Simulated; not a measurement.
# AsH2 (doublet): wave-function methods side by side at angle H2–As1–H3 = 180.0°, cc-pVDZ, part 2 of 2

Gaussian basis; cc-pVDZ, core rule «outside noble gas», up to 14 orbitals frozen. Earlier steps stand in the parts before.

## (12) CASSCF and NEVPT4(SD), 7 electrons in 6 orbitals

File in.yaml:

```yaml
crystal:
  periodic: [false, false, false]
  atoms:
    - {symbol: As, position_ang: [0.000000, 0.000000, 0.000000]}
    - {symbol: H, position_ang: [0.000000, 0.000000, 1.526319]}
    - {symbol: H, position_ang: [0.000000, 0.000000, -1.526319]}
basis:
  gaussian: {orbitals: cc-pVDZ}
magnetization: {spin_polarized: false, initial_magnetization: 1}
correlation: {method: fic_nevpt4_sd, electrons: outside_noble_gas, active_space: {window: {electrons: 7, orbitals: 6}, shells: [{species: As, l: s, shell: 4}, {species: As, l: p, shell: 4}, {species: H, l: s, shell: 1}]}}
```

The run is started by

```bash
$ dft run in.yaml --threads 1 --pin off --events-out ev --progress --plain --max-ram 2393MiB
```

Output:

```text
Functional definition: HF
  name "HF"
  cite "Fock, Z. Phys. 61, 126 (1930) doi:10.1007/BF01340294"
  parent pbe
  exchange = exact_x
  correlation = 0
693 factors; integrals over basis functions are off by at most 1.4e-7 eV
mean field evaluation 1: about -60821.6922 eV, gradient 7.8e0 eV
mean field evaluation 2: about -60821.6957 eV, gradient 7.9e0 eV
mean field evaluation 4: about -60821.9911 eV, gradient 2.5e-1 eV
mean field evaluation 8: about -60821.9915 eV, gradient 6.3e-7 eV
mean field evaluation 16: about -60821.9915 eV, gradient 2.8e-6 eV
mean field -60821.99148602 eV, -2235.1669604848 hartree, gradient 2.6e-6 eV, S^2 0.750000; 4 other end points of the search recorded, 0 dependent functions left out
reference -60821.99148602 eV, -2235.1669604848 hartree; 18, 17 occupied and 19, 20 virtual orbitals, 693 factors
state -60823.16679774 eV, -2235.2101523938 hartree
state -60823.16679774 eV, -2235.2101523938 hartree; corrected -60825.75162066 eV, -2235.3051428841 hartree
Total energy: -60825.75162066 eV, -2235.3051428841 hartree
Checks for a lower state left out: starts, orbital_swaps
```

Wall time 3.6 s (1 thread of Intel Xeon at 2.50GHz, shared host).

From the report: 38 determinants; active occupations 1.99, 1.98, 1.94, 1.00, 0.08, 0.01.

## (13) CASSCF and NEVPT2, 7 electrons in 6 orbitals

File in.yaml:

```yaml
crystal:
  periodic: [false, false, false]
  atoms:
    - {symbol: As, position_ang: [0.000000, 0.000000, 0.000000]}
    - {symbol: H, position_ang: [0.000000, 0.000000, 1.526319]}
    - {symbol: H, position_ang: [0.000000, 0.000000, -1.526319]}
basis:
  gaussian: {orbitals: cc-pVDZ}
magnetization: {spin_polarized: false, initial_magnetization: 1}
correlation: {method: sc_nevpt2, electrons: outside_noble_gas, active_space: {window: {electrons: 7, orbitals: 6}, shells: [{species: As, l: s, shell: 4}, {species: As, l: p, shell: 4}, {species: H, l: s, shell: 1}]}}
```

The command is unchanged.

Output:

```text
Functional definition: HF
  name "HF"
  cite "Fock, Z. Phys. 61, 126 (1930) doi:10.1007/BF01340294"
  parent pbe
  exchange = exact_x
  correlation = 0
693 factors; integrals over basis functions are off by at most 1.4e-7 eV
mean field evaluation 1: about -60821.6922 eV, gradient 7.8e0 eV
mean field evaluation 2: about -60821.6957 eV, gradient 7.9e0 eV
mean field evaluation 4: about -60821.9911 eV, gradient 2.5e-1 eV
mean field evaluation 8: about -60821.9915 eV, gradient 6.3e-7 eV
mean field evaluation 16: about -60821.9915 eV, gradient 2.8e-6 eV
mean field -60821.99148602 eV, -2235.1669604848 hartree, gradient 2.6e-6 eV, S^2 0.750000; 4 other end points of the search recorded, 0 dependent functions left out
reference -60821.99148602 eV, -2235.1669604848 hartree; 18, 17 occupied and 19, 20 virtual orbitals, 693 factors
state -60823.16679774 eV, -2235.2101523938 hartree
state -60823.16679774 eV, -2235.2101523938 hartree; corrected -60825.17044171 eV, -2235.2837849515 hartree
Total energy: -60825.17044171 eV, -2235.2837849515 hartree
Checks for a lower state left out: starts, orbital_swaps
```

Wall time 2.8 s (1 thread of Intel Xeon at 2.50GHz, shared host).

From the report: 38 determinants; active occupations 1.99, 1.98, 1.94, 1.00, 0.08, 0.01.

## (14) Full CI

File in.yaml:

```yaml
crystal:
  periodic: [false, false, false]
  atoms:
    - {symbol: As, position_ang: [0.000000, 0.000000, 0.000000]}
    - {symbol: H, position_ang: [0.000000, 0.000000, 1.526319]}
    - {symbol: H, position_ang: [0.000000, 0.000000, -1.526319]}
basis:
  gaussian: {orbitals: cc-pVDZ}
magnetization: {spin_polarized: false, initial_magnetization: 1}
correlation: {method: fci, electrons: outside_noble_gas}
```

The command is unchanged.

Output, cut to the lines that bear on the results:

```text
Functional definition: HF
  name "HF"
  cite "Fock, Z. Phys. 61, 126 (1930) doi:10.1007/BF01340294"
  parent pbe
[...]
693 factors; integrals over basis functions are off by at most 1.4e-7 eV
[...]
mean field -60821.99148602 eV, -2235.1669604848 hartree, gradient 2.6e-6 eV, S^2 0.750000; 4 other end points of the search recorded, 0 dependent functions left out
[...]
unrestricted determinant -60822.38573331 eV, -2235.1814488054 hartree, S^2 1.4134
14 core orbitals not correlated: weight in the atoms' cores, before any rotation towards them, 1.000 or more for the frozen orbitals, at most 0.000 for the correlated occupied ones
reference -60821.99148602 eV, -2235.1669604848 hartree; 4, 3 occupied and 19, 20 virtual orbitals, 693 factors
state -60825.80829411 eV, -2235.3072255947 hartree
Total energy: -60825.80829411 eV, -2235.3072255947 hartree
```

Wall time 65 s (1 thread of Intel Xeon at 2.50GHz, shared host); peak memory 0.32 GiB.

From the report: 1,960,620 determinants, symmetry B2u.

## (15) Natural occupations

Natural occupations of the FCI state about the gap (report; correlated orbitals 1 to 10): 1.958, 1.928, 1.916, 0.987, 0.105, 0.016, 0.015, 0.014, 0.014, 0.011. The count of effectively unpaired electrons, Σ n²(2 − n)², is 1.10; a single determinant of this spin has 1.

## (16) All levels against the top one

The yardstick is full CI for this spin, exact in this basis with these frozen cores. Rows without a time come out of other runs: HF, MP2 and CCSD of CCSD(T), CCSDT of CCSDT(Q), CASSCF and MRCISD of the multireference runs.

Differences are taken before rounding.

```tsv
method	energy from the lowest RHF (meV)	from FCI (meV)	time
RHF	0.0	+3816.8	
UHF	-394.2	+3422.6	
RMP2	-3018.6	+798.2	
UMP2	-2948.8	+868.0	
CISD	-3533.7	+283.1	2.9 s
RCCSD	-3699.4	+117.4	
UCCSD	-3700.9	+116.0	
RCCSD(T)	-3788.8	+28.0	7 s
UCCSD(T)	-3789.2	+27.7	15 s
BCCD(T)	-3789.0	+27.8	7.5 s
RCCSDT	-3807.1	+9.7	
UCCSDT	-3806.5	+10.4	
RCCSDT(Q)	-3815.4	+1.4	16 s
UCCSDT(Q)	-3818.6	-1.8	26 s
CASSCF pair	-562.0	+3254.8	
NEVPT2 pair	-3059.8	+757.0	4.5 s
CASSCF valence	-1175.3	+2641.5	
NEVPT2 valence	-3179.0	+637.9	2.8 s
NEVPT4(SD) valence	-3760.2	+56.7	3.6 s
MRCISD valence	-3682.8	+134.0	
MRCISD+Q valence	-3823.7	-6.9	3.7 s
FCI	-3816.8	0	65 s
```

Among the levels timed on like hardware and quicker than the yardstick, those that no quicker one beats, quickest first: NEVPT2 valence (2.8 s, +637.9 meV); CISD (2.9 s, +283.1 meV); NEVPT4(SD) valence (3.6 s, +56.7 meV); MRCISD+Q valence (3.7 s, -6.9 meV); RCCSDT(Q) (16 s, +1.4 meV).

Not comparable, so not listed: CASSCF and MRCISD+Q, 3 electrons in 3 orbitals (they don't share determinant, frozen orbitals or solution with the rows shown, or repeat one).

## (17) Outcome

What follows sums up all 2 parts.

| quantity | value |
| --- | --- |
| FCI below the RHF energy | -3.8168 eV |
| RMP2 from FCI | +798.2 meV |
| UMP2 from FCI | +868.0 meV |
| RCCSD from FCI | +117.4 meV |
| RCCSD(T) from FCI | +28.0 meV |
| UCCSD(T) from FCI | +27.7 meV |
| RCCSDT(Q) from FCI | +1.4 meV |
| UCCSDT(Q) from FCI | -1.8 meV |
| NEVPT2 pair from FCI | +757.0 meV |
| NEVPT2 valence from FCI | +637.9 meV |
| NEVPT4(SD) valence from FCI | +56.7 meV |
| levels within 1 kcal/mol (43 meV) | RCCSD(T), UCCSD(T), BCCD(T), RCCSDT, UCCSDT, RCCSDT(Q), UCCSDT(Q), MRCISD+Q valence |
| T1 diagnostic | 0.019 |
| effectively unpaired electrons | 1.10 |

What this shows: RCCSD(T) misses by +28.0 meV, 0.7 % of the correlation energy. MRCISD+Q valence falls below full CI: the +Q correction isn't variational, and the cores differ from full CI's. One determinant dominates. Of the multireference levels listed MRCISD+Q valence comes nearest in total energy (-6.9 meV), which doesn't show that its space is the better one. These misses are within one basis, not against nature; the frozen cores of restricted and unrestricted runs differ, which can shift their rows.

RCCSDT(Q) reaches 1.4 meV from the reference in 16 s, where FCI took 65 s; the quickest level in the cost chart, NEVPT2 valence, takes 2.8 s and misses by 637.9 meV.
